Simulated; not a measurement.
# C4H6F4: one molecule under many settings

How do the results and run time of C4H6F4 respond when the settings are drawn wide?

The runs use an electronic-structure code, Gaussian basis; the settings change from run to run.

## (1) The geometry

The structure was relaxed beforehand with PBE0-D4 in a triple-zeta def2 set.

SMILES `FC(F)CCC(F)F`, 14 atoms, charge 0, spin multiplicity 1.

Atoms are counted from 1 here; the program's logs count them from 0.

Bond lengths: F1–C2 1.360 Å, C2–F3 1.363 Å, C2–C4 1.505 Å, C2–H9 1.095 Å, C4–C5 1.523 Å, C4–H10 1.093 Å, C4–H11 1.093 Å, C5–C6 1.507 Å, C5–H12 1.092 Å, C5–H13 1.093 Å, C6–F7 1.359 Å, C6–F8 1.363 Å, C6–H14 1.092 Å. Angles: F1–C2–F3 106.7°, F1–C2–C4 110.6°, F1–C2–H9 107.7°, F3–C2–C4 111.2°, F3–C2–H9 107.4°, C4–C2–H9 112.9°, C2–C4–C5 114.9°, C2–C4–H10 108.1°, C2–C4–H11 106.6°, C5–C4–H10 110.7°, C5–C4–H11 109.3°, H10–C4–H11 106.9°, C4–C5–C6 114.6°, C4–C5–H12 110.7°, C4–C5–H13 109.4°, C6–C5–H12 108.1°, C6–C5–H13 106.4°, H12–C5–H13 107.3° and more.

## (2) BLYP/cc-pVDZ

Options: multiplicity 3, restricted open-shell orbitals.

in.yaml reads:

```yaml
crystal:
  periodic: [false, false, false]
  atoms:
    - {symbol: F, position_ang: [1.731238, -1.563197, 0.478567]}
    - {symbol: C, position_ang: [0.550637, -1.615280, -0.194814]}
    - {symbol: F, position_ang: [-0.416568, -1.873247, 0.729979]}
    - {symbol: C, position_ang: [0.289533, -0.316042, -0.908064]}
    - {symbol: C, position_ang: [0.292422, 0.916756, -0.014078]}
    - {symbol: C, position_ang: [-0.948452, 1.085514, 0.824186]}
    - {symbol: F, position_ang: [-0.873096, 2.264222, 1.497053]}
    - {symbol: F, position_ang: [-2.047645, 1.154389, 0.021699]}
    - {symbol: H, position_ang: [0.592472, -2.472930, -0.873546]}
    - {symbol: H, position_ang: [-0.660998, -0.405883, -1.439995]}
    - {symbol: H, position_ang: [1.069703, -0.214157, -1.666832]}
    - {symbol: H, position_ang: [1.155866, 0.905791, 0.654786]}
    - {symbol: H, position_ang: [0.371505, 1.813991, -0.633434]}
    - {symbol: H, position_ang: [-1.119618, 0.290772, 1.553190]}
basis:
  gaussian: {orbitals: cc-pVDZ}
magnetization: {spin_polarized: false, initial_magnetization: 2}
hamiltonian: {xc: {name: BLYP}}
```

The run is started by

```bash
$ dft run in.yaml --threads 2 --pin off --events-out ev --progress --plain --max-ram 32768MiB --backend cpu
```

The program printed:

```text
Functional definition: BLYP
  name "BLYP"
  cite "Becke, Phys. Rev. A 38, 3098 (1988) doi:10.1103/PhysRevA.38.3098"
  cite "Lee, Yang & Parr, Phys. Rev. B 37, 785 (1988) doi:10.1103/PhysRevB.37.785"
  parameter beta = 0.0042
  parameter a = 0.04918
  parameter b = 0.132
  parameter c = 0.2533
  parameter d = 0.349
  exchange = b88_x(beta = beta)
  correlation = lyp_c(a = a, b = b, c = c, d = d)
1612 factors; their error is unknown
mean field evaluation 1: about -15088.9807 eV, gradient 6.8e1 eV
mean field evaluation 2: about -15053.0273 eV, gradient 1.2e2 eV
mean field evaluation 4: about -15096.5209 eV, gradient 3.8e1 eV
mean field evaluation 8: about -15102.0824 eV, gradient 7.4e0 eV
mean field evaluation 16: about -15102.3390 eV, gradient 6.2e-1 eV
mean field evaluation 32: about -15100.2501 eV, gradient 1.4e1 eV
mean field evaluation 64: about -15102.0957 eV, gradient 1.8e0 eV
mean field evaluation 96: about -15101.5461 eV, gradient 2.2e0 eV
mean field evaluation 128: about -15086.4802 eV, gradient 6.8e1 eV
mean field evaluation 160: about -15102.3386 eV, gradient 4.4e-2 eV
mean field -15102.26412625 eV, -554.9979699574 hartree, gradient 2.2e-5 eV, S^2 2.000000; 10 other end points of the search recorded, 0 dependent functions left out
reference -15102.26442566 eV, -554.9979809604 hartree; 34, 32 occupied and 108, 110 virtual orbitals, 1612 factors
Total energy: -15102.26442566 eV, -554.9979809604 hartree
```

Run time: 27 s. Hardware: 2 threads of AMD EPYC 7R13, shared host; peak memory 0.43 GiB.

## (3) B3LYP5/cc-pVTZ

in.yaml, as its differences from that of step 2:

```diff
@@ -18,4 +18,3 @@
 basis:
-  gaussian: {orbitals: cc-pVDZ}
-magnetization: {spin_polarized: false, initial_magnetization: 2}
-hamiltonian: {xc: {name: BLYP}}
+  gaussian: {orbitals: cc-pVTZ}
+hamiltonian: {xc: {name: B3LYP5}}
```

The run is started by

```bash
$ dft run in.yaml --threads 2 --pin off --events-out ev --progress --plain --max-ram 32768MiB --backend cuda --devices 0, --max-vram 18GiB
```

The program printed, cut to the lines that bear on the results:

```text
Functional definition: B3LYP5
  name "B3LYP5"
  cite "Stephens, Devlin, Chabalowski & Frisch, J. Phys. Chem. 98, 11623 (1994) doi:10.1021/j100096a001"
  cite "Becke, Phys. Rev. A 38, 3098 (1988) doi:10.1103/PhysRevA.38.3098"
  cite "Lee, Yang & Parr, Phys. Rev. B 37, 785 (1988) doi:10.1103/PhysRevB.37.785"
  cite "Vosko, Wilk & Nusair, Can. J. Phys. 58, 1200 (1980) doi:10.1139/p80-159"
[...]
1600 factors; their error is unknown
[...]
mean field -15112.83482275 eV, -555.3864358887 hartree, gradient 3.7e-5 eV, S^2 0.000000; 0 other end points of the search recorded, 0 dependent functions left out
reference -15112.83505746 eV, -555.3864445141 hartree; 33, 33 occupied and 291, 291 virtual orbitals, 1600 factors
Total energy: -15112.83505746 eV, -555.3864445141 hartree
```

It took 4.7 s on 1 × H100 (card shared with other runs) with 2 threads of AMD EPYC 7R13, shared host; peak host memory 0.83 GiB.

## (4) revPBE0/aug-cc-pVTZ

Options: coordinates scaled by 1.05.

in.yaml reads:

```yaml
crystal:
  periodic: [false, false, false]
  atoms:
    - {symbol: F, position_ang: [1.817800, -1.641357, 0.502496]}
    - {symbol: C, position_ang: [0.578169, -1.696044, -0.204555]}
    - {symbol: F, position_ang: [-0.437396, -1.966909, 0.766478]}
    - {symbol: C, position_ang: [0.304010, -0.331844, -0.953467]}
    - {symbol: C, position_ang: [0.307043, 0.962593, -0.014782]}
    - {symbol: C, position_ang: [-0.995875, 1.139790, 0.865395]}
    - {symbol: F, position_ang: [-0.916751, 2.377433, 1.571906]}
    - {symbol: F, position_ang: [-2.150027, 1.212108, 0.022784]}
    - {symbol: H, position_ang: [0.622095, -2.596577, -0.917223]}
    - {symbol: H, position_ang: [-0.694048, -0.426177, -1.511994]}
    - {symbol: H, position_ang: [1.123188, -0.224865, -1.750174]}
    - {symbol: H, position_ang: [1.213660, 0.951081, 0.687525]}
    - {symbol: H, position_ang: [0.390081, 1.904691, -0.665105]}
    - {symbol: H, position_ang: [-1.175599, 0.305311, 1.630850]}
basis:
  gaussian: {orbitals: aug-cc-pVTZ}
hamiltonian: {xc: {name: revPBE0}}
output: {forces: true}
```

Same command.

The program printed, cut to the lines that bear on the results:

```text
Functional definition: revPBE0
  name "revPBE0"
  cite "Zhang & Yang, Phys. Rev. Lett. 80, 890 (1998) doi:10.1103/PhysRevLett.80.890"
  cite "Adamo & Barone, J. Chem. Phys. 110, 6158 (1999) doi:10.1063/1.478522"
  cite "Perdew, Burke & Ernzerhof, Phys. Rev. Lett. 77, 3865 (1996) doi:10.1103/PhysRevLett.77.3865"
[...]
2016 factors; their error is unknown
[...]
mean field -15111.63500943 eV, -555.3423435624 hartree, gradient 2.4e-5 eV, S^2 0.000000; 0 other end points of the search recorded, 0 dependent functions left out
[...]
reference -15111.63506995 eV, -555.3423457864 hartree; 33, 33 occupied and 473, 473 virtual orbitals, 2016 factors
Total energy: -15111.63506995 eV, -555.3423457864 hartree
Atom 0 at     1.817800    -1.641357     0.502496 Å, force    -2.050255    -0.088336    -1.076967 eV/Å
[...]
Atom 4 at     0.307043     0.962593    -0.014782 Å, force    -0.073539     0.331399     0.055299 eV/Å
Atom 5 at    -0.995875     1.139790     0.865395 Å, force    -0.238730     0.253330    -0.049194 eV/Å
Atom 6 at    -0.916751     2.377433     1.571906 Å, force    -0.168482    -1.978395    -1.219777 eV/Å
Atom 7 at    -2.150027     1.212108     0.022784 Å, force     1.849669    -0.019345     1.359684 eV/Å
Atom 8 at     0.622095    -2.596577    -0.917223 Å, force    -0.046356     1.297212     1.176624 eV/Å
Atom 9 at    -0.694048    -0.426177    -1.511994 Å, force     1.393700     0.099828     0.857048 eV/Å
Atom 10 at     1.123188    -0.224865    -1.750174 Å, force    -1.103944    -0.147602     1.186798 eV/Å
Atom 11 at     1.213660     0.951081     0.687525 Å, force    -1.333996    -0.028368    -0.966004 eV/Å
Atom 12 at     0.390081     1.904691    -0.665105 Å, force    -0.136203    -1.370876     0.875959 eV/Å
Atom 13 at    -1.175599     0.305311     1.630850 Å, force     0.177444     1.329487    -1.139146 eV/Å
Dipole moment:     0.296336    -0.236739    -0.508183 e Å
```

Wall time 3.9 s (1 × H100 (card shared with other runs) with 2 threads of AMD EPYC 7R13, shared host); peak host memory 1.1 GiB.

Largest force 2.330 eV/Å, dipole 3.05 D.

## (5) r2SCAN50/aug-cc-pVTZ

Set apart from the defaults: density fitting with cc-pVTZ-jkfit, finite nuclei, D3(BJ) with three-body dispersion, high accuracy.

in.yaml reads:

```yaml
crystal:
  periodic: [false, false, false]
  atoms:
    - {symbol: F, position_ang: [1.731238, -1.563197, 0.478567]}
    - {symbol: C, position_ang: [0.550637, -1.615280, -0.194814]}
    - {symbol: F, position_ang: [-0.416568, -1.873247, 0.729979]}
    - {symbol: C, position_ang: [0.289533, -0.316042, -0.908064]}
    - {symbol: C, position_ang: [0.292422, 0.916756, -0.014078]}
    - {symbol: C, position_ang: [-0.948452, 1.085514, 0.824186]}
    - {symbol: F, position_ang: [-0.873096, 2.264222, 1.497053]}
    - {symbol: F, position_ang: [-2.047645, 1.154389, 0.021699]}
    - {symbol: H, position_ang: [0.592472, -2.472930, -0.873546]}
    - {symbol: H, position_ang: [-0.660998, -0.405883, -1.439995]}
    - {symbol: H, position_ang: [1.069703, -0.214157, -1.666832]}
    - {symbol: H, position_ang: [1.155866, 0.905791, 0.654786]}
    - {symbol: H, position_ang: [0.371505, 1.813991, -0.633434]}
    - {symbol: H, position_ang: [-1.119618, 0.290772, 1.553190]}
basis:
  gaussian: {orbitals: aug-cc-pVTZ, fitting: {mean_field: cc-pVTZ-jkfit}, nuclear_model: gaussian}
hamiltonian: {xc: {name: r2SCAN50}, dispersion: d3bjatm}
accuracy: high
```

The command is unchanged.

The program printed, cut to the lines that bear on the results:

```text
Functional definition: r2SCAN50
  name "r2SCAN50"
  cite "Bursch, Neugebauer, Ehlert & Grimme, J. Chem. Phys. 156, 134105 (2022) doi:10.1063/5.0086040"
  cite "Furness, Kaplan, Ning, Perdew & Sun, J. Phys. Chem. Lett. 11, 8208 (2020) doi:10.1021/acs.jpclett.0c02405"
  cite "Furness, Kaplan, Ning, Perdew & Sun, J. Phys. Chem. Lett. 11, 9248 (2020) doi:10.1021/acs.jpclett.0c03077"
  parent r2scan
[...]
812 factors; integrals over basis functions are off by at most 8.3e-1 eV
[...]
mean field -15109.30004785 eV, -555.2565353072 hartree, gradient 5.4e-8 eV, S^2 0.000000; 0 other end points of the search recorded, 0 dependent functions left out
reference -15109.30004888 eV, -555.2565353449 hartree; 33, 33 occupied and 473, 473 virtual orbitals, 812 factors
Total energy: -15109.39388959 eV, -555.2599839276 hartree
```

Run time: 7 s. Hardware: 1 × H100 (card shared with other runs) with 2 threads of AMD EPYC 7R13, shared host; peak host memory 1.1 GiB.

## (6) revPBE0/def2-mTZVP

Options: unrestricted orbitals, density fitting with def2-universal-jkfit, relativity set to none.

in.yaml, as its differences from that of step 5:

```diff
@@ -18,4 +18,4 @@
 basis:
-  gaussian: {orbitals: aug-cc-pVTZ, fitting: {mean_field: cc-pVTZ-jkfit}, nuclear_model: gaussian}
-hamiltonian: {xc: {name: r2SCAN50}, dispersion: d3bjatm}
-accuracy: high
+  gaussian: {orbitals: def2-mTZVP, fitting: {mean_field: def2-universal-jkfit}}
+magnetization: {spin_polarized: true, initial_magnetization: 0}
+hamiltonian: {xc: {name: revPBE0}, pseudopotentials: {relativity: none}}
```

The run is started by

```bash
$ dft run in.yaml --threads 2 --pin off --events-out ev --progress --plain --max-ram 32768MiB --backend cpu
```

The program printed:

```text
Functional definition: revPBE0
  name "revPBE0"
  cite "Zhang & Yang, Phys. Rev. Lett. 80, 890 (1998) doi:10.1103/PhysRevLett.80.890"
  cite "Adamo & Barone, J. Chem. Phys. 110, 6158 (1999) doi:10.1063/1.478522"
  cite "Perdew, Burke & Ernzerhof, Phys. Rev. Lett. 77, 3865 (1996) doi:10.1103/PhysRevLett.77.3865"
  parameter a = 0.25
  parameter kappa = 1.245
  parameter beta = 0.06672455060314922
  exchange = (1 - a)*pbe_x(kappa = kappa, mu = beta*pi^2/3) + a*exact_x
  correlation = pbe_c(beta = beta)
716 factors; integrals over basis functions are off by at most 1.6e0 eV
mean field evaluation 1: about -15106.3754 eV, gradient 4.0e1 eV
mean field evaluation 2: about -15105.7286 eV, gradient 4.1e1 eV
mean field evaluation 4: about -15112.2754 eV, gradient 1.7e0 eV
mean field evaluation 8: about -15112.2811 eV, gradient 1.5e-2 eV
mean field -15112.28110955 eV, -555.3660873040 hartree, gradient 3.7e-5 eV, S^2 0.000000; 0 other end points of the search recorded, 0 dependent functions left out
reference -15112.28114254 eV, -555.3660885162 hartree; 33, 33 occupied and 137, 137 virtual orbitals, 716 factors
Total energy: -15112.28114254 eV, -555.3660885162 hartree
```

Wall time 5.5 s (2 threads of AMD EPYC 7R13, shared host); peak memory 0.48 GiB.

⟨S²⟩ 0.000.

(Part 1 of 2 ends here.)
